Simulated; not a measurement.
# CH3ClFGeN: single points with varied inputs, part 2 of 2

Gaussian basis; the settings change from run to run.

### Step 6. B97M-V/STO-3G

Set apart from the defaults: multiplicity 3, atoms shaken by 0.15 Å, high accuracy.

Input file in.yaml:

```yaml
crystal:
  periodic: [false, false, false]
  atoms:
    - {symbol: C, position_ang: [0.640668, 0.955243, 1.117438]}
    - {symbol: N, position_ang: [-0.273760, 0.930573, 0.281944]}
    - {symbol: Ge, position_ang: [-0.434779, -0.459677, -1.262613]}
    - {symbol: F, position_ang: [-2.030480, -0.985913, -0.752817]}
    - {symbol: Cl, position_ang: [0.504377, -1.889910, -0.681228]}
    - {symbol: H, position_ang: [0.817934, 1.845276, 1.878238]}
    - {symbol: H, position_ang: [0.883936, -0.213879, 1.550392]}
    - {symbol: H, position_ang: [-0.167202, -0.144553, -2.437621]}
basis:
  gaussian: {orbitals: STO-3G}
magnetization: {spin_polarized: true, initial_magnetization: 2}
hamiltonian: {xc: {name: B97M-V}}
accuracy: high
```

Started as:

```sh
dft run in.yaml --threads 4 --pin off --events-out ev --progress --plain --max-ram 10444MiB
```

The log of the run:

```text
Functional definition: B97M-V
  name "B97M-V"
  cite "Mardirossian & Head-Gordon, J. Chem. Phys. 142, 074111 (2015) doi:10.1063/1.4907719"
  cite "Becke, J. Chem. Phys. 107, 8554 (1997) doi:10.1063/1.475007"
  cite "Vydrov & Van Voorhis, J. Chem. Phys. 133, 244103 (2010) doi:10.1063/1.3521275"
  # Of w^i u^j: cxij and so on, Table III.
  parameter cx00 = 1.000
  parameter cx01 = 1.308
  parameter cx02 = 1.901
  parameter cx10 = 0.416
  parameter cx11 = 3.070
  parameter css00 = 1.000
  parameter css02 = -1.855
  parameter css10 = -5.668
  parameter css32 = -20.497
  parameter css42 = -20.364
  parameter cos00 = 1.000
  parameter cos01 = 1.573
  parameter cos03 = -6.298
  parameter cos10 = 2.535
  parameter cos32 = -6.427
  parameter b = 6.0
  parameter c = 0.01
  gx(w, u) = cx00 + cx01*u + cx02*u^2 + (cx10 + cx11*u)*w
  gss(w, u) = css00 + css02*u^2 + css10*w + (css32*w^3 + css42*w^4)*u^2
  gos(w, u) = cos00 + cos01*u + cos03*u^3 + cos10*w + cos32*w^3*u^2
  exchange = spin_sum(e_x_unif_s*gx(b97_w, b97_u_x))
  correlation = spin_sum(e_c_pw_mod_same_spin*gss(b97_w, b97_u_same))
      + integral(e_c_pw_mod_opposite_spin*gos(b97_w_opposite, b97_u_opposite)) + vv10(b, c)
851 factors; integrals over basis functions are off by at most 6.8e-9 eV
mean field evaluation 1: about -73309.6032 eV, gradient 1.6e2 eV
mean field evaluation 2: about -73072.0625 eV, gradient 9.2e1 eV
mean field evaluation 4: about -73415.7470 eV, gradient 6.2e1 eV
mean field evaluation 8: about -73462.2545 eV, gradient 2.1e0 eV
mean field evaluation 16: about -73462.2360 eV, gradient 2.7e-3 eV
mean field -73462.23596851 eV, -2699.6873773508 hartree, gradient 1.7e-8 eV, S^2 2.003559; 0 other end points of the search recorded, 0 dependent functions left out
reference -73462.23597175 eV, -2699.6873774699 hartree; 38, 36 occupied and 7, 9 virtual orbitals, 851 factors
Total energy: -73462.23597175 eV, -2699.6873774699 hartree
```

It took 9 s on 4 threads of Intel Xeon 6975P-C, shared host; peak memory 0.88 GiB.

⟨S²⟩ 2.004.

### Step 7. wB97M-V/aug-cc-pVTZ

Set apart from the defaults: multiplicity 3, the search for lower states set to full.

Input file in.yaml:

```yaml
crystal:
  periodic: [false, false, false]
  atoms:
    - {symbol: C, position_ang: [0.511852, 0.804158, 1.230671]}
    - {symbol: N, position_ang: [-0.182228, 0.966334, 0.191805]}
    - {symbol: Ge, position_ang: [-0.401729, -0.389204, -1.024197]}
    - {symbol: F, position_ang: [-2.085103, -0.761955, -1.020743]}
    - {symbol: Cl, position_ang: [0.603908, -2.186875, -0.422647]}
    - {symbol: H, position_ang: [0.616251, 1.637158, 1.933832]}
    - {symbol: H, position_ang: [1.033079, -0.124790, 1.499589]}
    - {symbol: H, position_ang: [-0.003829, -0.001826, -2.444110]}
basis:
  gaussian: {orbitals: aug-cc-pVTZ}
magnetization: {spin_polarized: true, initial_magnetization: 2}
hamiltonian: {xc: {name: wB97M-V}}
scf: {lower_state_search: full}
```

The command is unchanged.

The log of the run:

```text
Functional definition: wB97M-V
  name "wB97M-V"
  cite "Mardirossian & Head-Gordon, J. Chem. Phys. 144, 214110 (2016) doi:10.1063/1.4952647"
  cite "Becke, J. Chem. Phys. 107, 8554 (1997) doi:10.1063/1.475007"
  cite "Vydrov & Van Voorhis, J. Chem. Phys. 133, 244103 (2010) doi:10.1063/1.3521275"
  # Of w^i u^j: cxij and so on, Table III.
  parameter omega = 0.3/bohr
  parameter cx = 0.15
  parameter cx01 = 1.007
  parameter cx10 = 0.259
  parameter css00 = 0.443
  parameter css04 = -1.437
  parameter css10 = -4.535
  parameter css20 = -3.390
  parameter css43 = 4.278
  parameter cos00 = 1.000
  parameter cos10 = 1.358
  parameter cos20 = 2.924
  parameter cos21 = -8.812
  parameter cos60 = -1.390
  parameter cos61 = 9.142
  parameter b = 6.0
  parameter c = 0.01
  gx(w, u) = 1 - cx + cx01*u + cx10*w
  gss(w, u) = css00 + css04*u^4 + css10*w + css20*w^2 + css43*w^4*u^3
  gos(w, u) = cos00 + cos10*w + (cos20 + cos21*u)*w^2 + (cos60 + cos61*u)*w^6
  exchange = spin_sum(e_x_unif_sr(omega)*gx(b97_w, b97_u_x)) + cx*exact_x_sr(omega) + exact_x_lr(omega)
  correlation = spin_sum(e_c_pw_mod_same_spin*gss(b97_w, b97_u_same))
      + integral(e_c_pw_mod_opposite_spin*gos(b97_w_opposite, b97_u_opposite)) + vv10(b, c)
1625 factors; their error is unknown
462 factors; integrals over basis functions are off by at most 2.2e-5 eV
mean field evaluation 1: about -74323.6699 eV, gradient 3.9e1 eV
mean field evaluation 2: about -74323.4267 eV, gradient 4.4e1 eV
mean field evaluation 4: about -74329.7952 eV, gradient 2.1e0 eV
mean field evaluation 8: about -74329.8512 eV, gradient 1.9e-1 eV
mean field evaluation 16: about -74329.9801 eV, gradient 4.6e-3 eV
mean field evaluation 32: about -74221.9539 eV, gradient 1.5e2 eV
mean field evaluation 64: about -74329.9801 eV, gradient 2.2e-4 eV
mean field evaluation 96: about -74329.9801 eV, gradient 5.5e-5 eV
mean field evaluation 128: about -74194.9876 eV, gradient 1.6e2 eV
mean field evaluation 160: about -74228.9469 eV, gradient 1.2e2 eV
mean field evaluation 192: about -73630.8330 eV, gradient 3.0e2 eV
mean field -74329.98010473 eV, -2731.5763861788 hartree, gradient 4.4e-5 eV, S^2 2.005615; 9 other end points of the search recorded, 0 dependent functions left out
reference -74329.98018482 eV, -2731.5763891220 hartree; 38, 36 occupied and 278, 280 virtual orbitals, 1625 factors
Total energy: -74329.98018482 eV, -2731.5763891220 hartree
```

It took 92 s on 4 threads of Intel Xeon 6975P-C, shared host; peak memory 2.3 GiB.

⟨S²⟩ 2.006.

### Step 8. B3LYP/pcseg-2

Options: atoms shaken by 0.08 Å, D3(BJ) with three-body dispersion.

Input file in.yaml:

```yaml
crystal:
  periodic: [false, false, false]
  atoms:
    - {symbol: C, position_ang: [0.596842, 0.729212, 1.239298]}
    - {symbol: N, position_ang: [-0.107714, 0.953738, 0.105208]}
    - {symbol: Ge, position_ang: [-0.435577, -0.481021, -1.032500]}
    - {symbol: F, position_ang: [-2.031091, -0.905970, -0.997954]}
    - {symbol: Cl, position_ang: [0.508973, -2.312051, -0.443839]}
    - {symbol: H, position_ang: [0.590225, 1.594212, 1.985104]}
    - {symbol: H, position_ang: [1.020358, -0.123749, 1.524975]}
    - {symbol: H, position_ang: [-0.012902, -0.151187, -2.450019]}
basis:
  gaussian: {orbitals: pcseg-2}
hamiltonian: {xc: {name: B3LYP}, dispersion: d3bjatm}
```

The command is unchanged.

The log of the run:

```text
Functional definition: B3LYP
  name "B3LYP"
  cite "Stephens, Devlin, Chabalowski & Frisch, J. Phys. Chem. 98, 11623 (1994) doi:10.1021/j100096a001"
  cite "Becke, Phys. Rev. A 38, 3098 (1988) doi:10.1103/PhysRevA.38.3098"
  cite "Lee, Yang & Parr, Phys. Rev. B 37, 785 (1988) doi:10.1103/PhysRevB.37.785"
  cite "Vosko, Wilk & Nusair, Can. J. Phys. 58, 1200 (1980) doi:10.1139/p80-159"
  parameter a0 = 0.2
  parameter ax = 0.72
  parameter ac = 0.81
  exchange = (1 - a0 - ax)*slater_x + ax*b88_x + a0*exact_x
  correlation = (1 - ac)*vwn_rpa_c + ac*lyp_c
1276 factors; their error is unknown
mean field evaluation 1: about -74333.2198 eV, gradient 6.2e1 eV
mean field evaluation 2: about -74317.2315 eV, gradient 1.1e2 eV
mean field evaluation 4: about -74340.1000 eV, gradient 9.5e0 eV
mean field evaluation 8: about -74340.2778 eV, gradient 2.4e-1 eV
mean field evaluation 16: about -74340.4934 eV, gradient 2.4e-4 eV
mean field -74340.49343545 eV, -2731.9627439566 hartree, gradient 3.7e-5 eV, S^2 0.000000; 0 other end points of the search recorded, 0 dependent functions left out
reference -74340.49371656 eV, -2731.9627542870 hartree; 37, 37 occupied and 172, 172 virtual orbitals, 1276 factors
Total energy: -74340.83096970 eV, -2731.9751481114 hartree
```

Run time: 1.7 s. Hardware: 4 threads of Intel Xeon 6975P-C, shared host; peak memory 0.51 GiB.

### Step 9. RPA/cc-pVTZ

Set apart from the defaults: correlated electrons set to outside_noble_gas.

Input file in.yaml:

```yaml
crystal:
  periodic: [false, false, false]
  atoms:
    - {symbol: C, position_ang: [0.511852, 0.804158, 1.230671]}
    - {symbol: N, position_ang: [-0.182228, 0.966334, 0.191805]}
    - {symbol: Ge, position_ang: [-0.401729, -0.389204, -1.024197]}
    - {symbol: F, position_ang: [-2.085103, -0.761955, -1.020743]}
    - {symbol: Cl, position_ang: [0.603908, -2.186875, -0.422647]}
    - {symbol: H, position_ang: [0.616251, 1.637158, 1.933832]}
    - {symbol: H, position_ang: [1.033079, -0.124790, 1.499589]}
    - {symbol: H, position_ang: [-0.003829, -0.001826, -2.444110]}
basis:
  gaussian: {orbitals: cc-pVTZ}
hamiltonian: {xc: {name: HF}}
correlation: {method: rpa, electrons: outside_noble_gas}
```

Same command.

The log of the run:

```text
Functional definition: HF
  name "HF"
  cite "Fock, Z. Phys. 61, 126 (1930) doi:10.1007/BF01340294"
  parent pbe
  exchange = exact_x
  correlation = 0
1259 factors; integrals over basis functions are off by at most 7.8e-4 eV
mean field evaluation 1: about -74244.8835 eV, gradient 4.0e1 eV
mean field evaluation 2: about -74245.0568 eV, gradient 4.0e1 eV
mean field evaluation 4: about -74248.3294 eV, gradient 3.3e0 eV
mean field evaluation 8: about -74248.3767 eV, gradient 3.0e-1 eV
mean field -74248.37733266 eV, -2728.5775396176 hartree, gradient 5.2e-6 eV, S^2 0.000000; 0 other end points of the search recorded, 0 dependent functions left out
22 core orbitals not correlated: weight in the atoms' cores, before any rotation towards them, 0.946 or more for the frozen orbitals, at most 0.054 for the correlated occupied ones
reference -74248.37733266 eV, -2728.5775396176 hartree; 15, 15 occupied and 172, 172 virtual orbitals, 1259 factors
Total energy: -74277.26373736 eV, -2729.6390954104 hartree
```

Run time: 2.4 s. Hardware: 4 threads of Intel Xeon 6975P-C, shared host; peak memory 0.53 GiB.

### Step 10. r2SCAN0/def2-TZVP

This run has charge +1, multiplicity 2, restricted open-shell orbitals.

in.yaml: that of step 9 with these lines changed.

```diff
@@ -12,4 +12,5 @@
 basis:
-  gaussian: {orbitals: cc-pVTZ}
-hamiltonian: {xc: {name: HF}}
-correlation: {method: rpa, electrons: outside_noble_gas}
+  gaussian: {orbitals: def2-TZVP}
+total_charge: 1
+magnetization: {spin_polarized: false, initial_magnetization: 1}
+hamiltonian: {xc: {name: r2SCAN0}}
```

The command is unchanged.

The log of the run:

```text
Functional definition: r2SCAN0
  name "r2SCAN0"
  cite "Bursch, Neugebauer, Ehlert & Grimme, J. Chem. Phys. 156, 134105 (2022) doi:10.1063/5.0086040"
  cite "Furness, Kaplan, Ning, Perdew & Sun, J. Phys. Chem. Lett. 11, 8208 (2020) doi:10.1021/acs.jpclett.0c02405"
  cite "Furness, Kaplan, Ning, Perdew & Sun, J. Phys. Chem. Lett. 11, 9248 (2020) doi:10.1021/acs.jpclett.0c03077"
  parent r2scan
  parameter a = 0.25
  parameter k0 = 0.174
  parameter k1 = 0.065
  parameter a1 = 4.9479
  exchange = (1 - a)*r2scan_x(k0 = k0, k1 = k1, a1 = a1) + a*exact_x
  correlation = r2scan_c
1292 factors; their error is unknown
mean field evaluation 1: about -74307.3541 eV, gradient 8.5e1 eV
mean field evaluation 2: about -74249.1628 eV, gradient 1.7e2 eV
mean field evaluation 4: about -74316.3105 eV, gradient 3.7e1 eV
mean field evaluation 8: about -74322.6311 eV, gradient 3.2e0 eV
mean field evaluation 16: about -74322.6704 eV, gradient 1.4e-1 eV
mean field evaluation 32: about -74307.6722 eV, gradient 8.5e1 eV
mean field evaluation 64: about -74321.4865 eV, gradient 6.3e0 eV
mean field -74322.98455176 eV, -2731.3193043490 hartree, gradient 4.9e-5 eV, S^2 0.750000; 2 other end points of the search recorded, 0 dependent functions left out
reference -74322.98456068 eV, -2731.3193046767 hartree; 37, 36 occupied and 159, 160 virtual orbitals, 1292 factors
Total energy: -74322.98456068 eV, -2731.3193046767 hartree
```

Run time: 8 s. Hardware: 4 threads of Intel Xeon 6975P-C, shared host; peak memory 1.1 GiB.

### Step 11. The runs in one table

```
              level  charge  multiplicity  geometry  functions  energy (eV)   time
    B97M-V/def2-SVP       0             1   relaxed        107   -74304.991  2.3 s
    MP2/def2-mTZVPP       0             1    shaken        145   -74263.619  2.5 s
    PBE0/def2-mTZVP       0             1   relaxed        124   -74320.516  3.8 s
 PBE0-DH/cc-pVTZ-DK       1             2   relaxed        209   -74942.439   15 s
      B97M-V/STO-3G       0             3    shaken         45   -73462.236    9 s
wB97M-V/aug-cc-pVTZ       0             3   relaxed        316   -74329.980   92 s
      B3LYP/pcseg-2       0             1    shaken        209   -74340.831  1.7 s
        RPA/cc-pVTZ       0             1   relaxed        209   -74277.264  2.4 s
  r2SCAN0/def2-TZVP       1             2   relaxed        196   -74322.985    8 s
```

### Step 12. What came out

This closing draws on all 2 parts.

| quantity | value |
| --- | --- |
| runs | 9 |
| quickest | B3LYP/pcseg-2, 1.7 s |
| slowest | wB97M-V/aug-cc-pVTZ, 92 s |
| spread of total energies, same state and geometry | 43.3 eV |
| dipole, same state and geometry | 2.41 to 2.62 D |

In words: wB97M-V/aug-cc-pVTZ took 54 times as long as B3LYP/pcseg-2. The jobs differ in tasks and options as well as level. The totals spread over 43 eV; they can't be compared across methods or bases. At the PBE0-D4/def2-TZVP geometry and in the same state, runs without warnings or point charges leave forces up to 0.30 eV/Å (B97M-V/def2-SVP), against 40.1 eV/Å where the atoms were moved.
